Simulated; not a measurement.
Program: an electronic-structure code.

input.yaml

```yaml
crystal:
  lattice:
    - [-3.2494, -5.628126, 0.0]
    - [4.8741, -2.814063, 0.0]
    - [0.0, 0.0, 5.2054]
  atoms:
    - { symbol: Zn, position: [0.48946367, 0.33243501, -0.00292789] }
    - { symbol: Zn, position: [0.49487074, 0.66537383, 0.49690972] }
    - { symbol: O, position: [0.48530656, 0.32920167, 0.37949505] }
    - { symbol: O, position: [0.49167006, 0.66991474, 0.8814841] }
    - { symbol: Zn, position: [0.24914333, 0.86371101, -0.00547606] }
    - { symbol: Zn, position: [0.26876827, 0.1550263, 0.57348449] }
    - { symbol: O, position: [0.25059189, 0.85370781, 0.37661391] }
    - { symbol: Zn, position: [0.0333422, 0.31089725, -0.04933089] }
    - { symbol: Zn, position: [0.00412144, 0.69611341, 0.50657695] }
    - { symbol: F, position: [0.00141321, 0.33195927, 0.36887259] }
    - { symbol: O, position: [0.00962301, 0.65722426, 0.88280394] }
    - { symbol: Zn, position: [0.75161989, 0.82507883, -0.005549] }
    - { symbol: Zn, position: [0.72751015, 0.15491612, 0.50392871] }
    - { symbol: O, position: [0.74912686, 0.82955806, 0.377157] }
    - { symbol: O, position: [0.75405552, 0.17127263, 0.88216799] }
total_charge: 1
basis:
  ecutwfc: 30.0
kpoints:
  mp_grid: { grid: [2, 3, 3] }
hamiltonian:
  xc: pbe
  dispersion: d3bj
  pseudopotentials: { kind: paw, paw: { folder: soft_1 } }
scf:
  occupations: { method: fermi_dirac, width: 0.05 }
  lower_state_search: "off"
  max_iter: 72
neb:
  images: 3
  f_tol: 0.05
  max_iterations: 8
  order_check: false
  spring: 0.05
  optimiser: fire
  final_atoms:
    - { symbol: Zn, position: [0.52319062, 0.34593768, 0.00447253] }
    - { symbol: Zn, position: [0.49918998, 0.67552555, 0.49497807] }
    - { symbol: O, position: [0.49708546, 0.32949513, 0.38297193] }
    - { symbol: O, position: [0.50149107, 0.67125022, 0.87782239] }
    - { symbol: Zn, position: [0.2464651, 0.80469696, 0.00716941] }
    - { symbol: Zn, position: [0.21784959, 0.18944076, 0.4509933] }
    - { symbol: O, position: [0.24120305, 0.84319675, 0.38358533] }
    - { symbol: Zn, position: [-0.01809483, 0.34630853, 0.07406001] }
    - { symbol: Zn, position: [0.00162954, 0.63689767, 0.49487751] }
    - { symbol: F, position: [0.24824232, 0.16906841, 0.87114318] }
    - { symbol: O, position: [-0.00015424, 0.64752228, 0.87693064] }
    - { symbol: Zn, position: [0.75565312, 0.83574986, -0.00266517] }
    - { symbol: Zn, position: [0.76168521, 0.16845415, 0.49764035] }
    - { symbol: O, position: [0.75912333, 0.83109242, 0.38205342] }
    - { symbol: O, position: [0.76544055, 0.17203021, 0.88006711] }
```

Command:

```bash
$ dft run input.yaml --threads 2 --pin off --max-ram 5120MiB --backend cpu --events-out ev --progress --plain --runs-dir out
```

What happens when this is run?

The program refused the input.

```
Error: inconsistent input (basis.ecutwfc, kpoints): the smallest per-k basis holds n_pw = 68 plane waves (k-point 3, counted from 0 among those solved) but the deck needs at least 70 band(s) per channel, and no run solves more bands than the smallest per-k basis has plane waves; raise basis.ecutwfc until the smallest per-k basis, which caps the automatic band count, holds at least 70 plane waves
```

Timing: the PBE-D3(BJ) path search behind this (15 atoms in its input) lasted 0.05 s of wall time on 2 threads of Arm Neoverse V1, with a peak memory of 0.06 GiB. The host was shared, so the time is rough. The program was a development build.
